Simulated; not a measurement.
# TiO2: As on a Ti site, part 3 of 4

Aim: put As on a Ti site into a supercell of TiO2, relax it, and see where its spin, its levels and any extra charge sit.

DFT PBE, scalar-relativistic, plane waves, PAW. The steps go on from the part before.

## (5) Energy-resolved densities of the defect cell

File input.yaml:

```yaml
crystal:
  lattice:
    - [0.0, -7.533873, 0.0]
    - [-4.225251, -1.883468, -6.328967]
    - [8.081903, -1.883468, -6.328967]
  atoms:
    - { symbol: As, position: [0.1800398903, 0.8362212062, 0.4436280238], spin: 0.1 }
    - { symbol: Ti, position: [0.6803273907, 0.8301587879, 0.448367447], spin: 0.06 }
    - { symbol: Ti, position: [0.4291755637, 0.3353640894, 0.9467166681] }
    - { symbol: Ti, position: [0.9300168611, 0.3354714523, 0.9461228237] }
    - { symbol: Ti, position: [0.1771072967, 0.5455170562, 0.7455220139], spin: 0.06 }
    - { symbol: Ti, position: [0.4305960823, 0.0447078938, 0.2447325116], spin: 0.02 }
    - { symbol: Ti, position: [0.6762525144, 0.5442243809, 0.7474941763] }
    - { symbol: Ti, position: [0.924947668, 0.0426887666, 0.2444426098], spin: 0.02 }
    - { symbol: Ti, position: [0.0704848467, 0.6636403529, 0.0524038193] }
    - { symbol: Ti, position: [0.5708390379, 0.6640013013, 0.0540258038] }
    - { symbol: Ti, position: [0.320805516, 0.166646522, 0.5537961163], spin: 0.01 }
    - { symbol: Ti, position: [0.8187976384, 0.1667642158, 0.5541477892], spin: 0.01 }
    - { symbol: Ti, position: [0.073056592, 0.9567541381, 0.7533577622], spin: 0.01 }
    - { symbol: Ti, position: [0.3215034679, 0.4577650484, 0.2560955286], spin: 0.02 }
    - { symbol: Ti, position: [0.5729584038, 0.9552848081, 0.7545845479] }
    - { symbol: Ti, position: [0.8240504441, 0.453005527, 0.2535022074] }
    - { symbol: O, position: [0.092200214, 0.7574149408, 0.8723228832], spin: 0.01 }
    - { symbol: O, position: [0.3414590555, 0.2563512555, 0.3729192723] }
    - { symbol: O, position: [0.5928263558, 0.7576164458, 0.8735452903] }
    - { symbol: O, position: [0.8443814458, 0.2550666558, 0.372909092] }
    - { symbol: O, position: [0.1788546556, -0.0009190004, 0.2849175098], spin: 0.07 }
    - { symbol: O, position: [0.6762402087, 0.0078054897, 0.286328715], spin: 0.02 }
    - { symbol: O, position: [0.426108979, 0.5089911669, 0.7865387961] }
    - { symbol: O, position: [0.9270694799, 0.506523397, 0.7844114261] }
    - { symbol: O, position: [-0.0020367622, 0.8646159982, 0.1298166189] }
    - { symbol: O, position: [0.504383814, 0.8654983602, 0.1304448598] }
    - { symbol: O, position: [0.2548514881, 0.3664843873, 0.6307575231] }
    - { symbol: O, position: [0.7466399508, 0.366687806, 0.6310824642] }
    - { symbol: O, position: [0.1566261007, 0.7451774498, 0.6263470765], spin: 0.07 }
    - { symbol: O, position: [0.4068716952, 0.2438814704, 0.1271063594], spin: 0.01 }
    - { symbol: O, position: [0.6575274822, 0.7418382878, 0.6275752848] }
    - { symbol: O, position: [0.9082015867, 0.2413170322, 0.1264528643] }
    - { symbol: O, position: [0.0837332664, 0.0986317224, 0.5664412793], spin: 0.02 }
    - { symbol: O, position: [0.3358326979, 0.5929021472, 0.0641405626] }
    - { symbol: O, position: [0.587364447, 0.0891467776, 0.5617271728] }
    - { symbol: O, position: [0.8370886306, 0.58919346, 0.0623941933] }
    - { symbol: O, position: [0.2490272975, 0.633966151, 0.3711792707], spin: 0.04 }
    - { symbol: O, position: [0.749450698, 0.6316839833, 0.3692720575] }
    - { symbol: O, position: [0.4984980393, 0.1353767996, 0.8688561179] }
    - { symbol: O, position: [0.9988748711, 0.1347992439, 0.8692474103] }
    - { symbol: O, position: [0.163314402, 0.4093876586, 0.9370783311] }
    - { symbol: O, position: [0.4143532814, 0.9057139025, 0.4343953086], spin: 0.07 }
    - { symbol: O, position: [0.6634134258, 0.4089361692, 0.9370351932] }
    - { symbol: O, position: [0.9155773858, 0.9045950774, 0.4342032517], spin: 0.07 }
    - { symbol: O, position: [0.0732814766, 0.4915605646, 0.2140613124] }
    - { symbol: O, position: [0.5740039977, 0.4913599009, 0.2143733665] }
    - { symbol: O, position: [0.3238901194, 0.9926497603, 0.7144551833] }
    - { symbol: O, position: [0.8225852992, 0.9929771808, 0.7143613481] }
magnetization:
  spin_polarized: true
basis:
  ecutwfc: 420
  fft_grid_basis: typed
kpoints:
  mp_grid: { grid: [2, 2, 1] }
hamiltonian:
  xc: pbe
  pseudopotentials: { kind: paw }
scf:
  occupations: { method: gaussian, width: 0.05 }
  n_extra_bands: 18
output:
  forces: true
  stress: false
  eigenvalues: true
  bader: false
  write_density: false
  volumetric_format: npy
  populations: true
  band_densities:
    - { e_range: [-0.69, -0.08] }
    - { e_range: [0.07, 0.68] }
    - { e_range: [-0.21, 0.23] }
  dos:
    e_range: [-30, 8]
    de: 0.02
    method: { smearing: { sigma: 0.03, scheme: gaussian } }
    projected: { site_lists: { As: [As], O: [O], Ti: [Ti] } }
checkpoint:
  read: start.run
  write: ck
  compress: false
  write_wavefunctions: false
  write_every: 100000
```

On the command line:

```sh
> dft run input.yaml --threads 4 --pin off --max-ram 10240MiB --backend cpu --events-out ev --progress --plain --runs-dir out
```

The program printed, cut to the lines that bear on the results:

```text
Warning: the band count 212 (scf.n_extra_bands) hosts the net moment |M| = 0.6900 μB (N_el = 387) but caps the reachable moment at 2·n_bands − N_el = 37.0000 μB, below the 242 bands that the automatic rule leaves for it — a moment growing past the seed, or the majority channel's smearing [...]
Warning: checkpoint.read: spin seed differs: saved 994c5277747f…, current 76d271e80a38…; the loaded state replaces the seed-built initial guess (but the starting_ns of a DFT+U solve that opens without the state's occupation matrices), so the run may converge into the producing seed's [...]
Warning: RAYON_NUM_THREADS=4 ignored (pool sized by the plan → 4); use --threads N
[...]
    36      O      6.6451     0.0390
    37      O      6.5416    -0.0011
    38      O      6.5411     0.0001
    39      O      6.5407     0.0021
    40      O      6.7069     0.0029
    41      O      6.7132     0.0684
    42      O      6.7073     0.0002
    43      O      6.7120     0.0680
    44      O      6.6548     0.0009
    45      O      6.6568     0.0001
    46      O      6.6560    -0.0001
    47      O      6.6558    -0.0002
  spilling = 0.003506 (of n_electrons = 387.000000)
--- Band densities, each state counted as filled ---
  window                                       electrons  max residual (eV)  cut levels
  e_range: [-0.69, -0.08]            1.000000 + 0.000000             2.6e-6           0
  e_range: [0.07, 0.68]              0.250000 + 1.000000             2.6e-6           0
  e_range: [-0.21, 0.23]             1.000000 + 1.000000             2.6e-6           0
```

Wall time 2.1 min (4 threads of Arm Neoverse V1, shared host); peak memory 3.4 GiB.

A state near the Fermi level.

The state is localised: about 65 % lies on the atoms within 3.2 Å of the site, which are 20 % of all atoms; mostly on the As atom at the site (15 %), four O atoms 1.9 Å from the site (35 % together), two Ti atoms 3.8 Å from the site (10 % together) and one O atom 1.8 Å from the site (under 10 %). Its character is O 2p (35 %), Ti 3d (35 %) and As 4s (20 %). The window holds 2 spin-orbitals, partly filled. The perfect supercell's gap is 2.8 eV at this level.

(Part 3 of 4 ends here.)
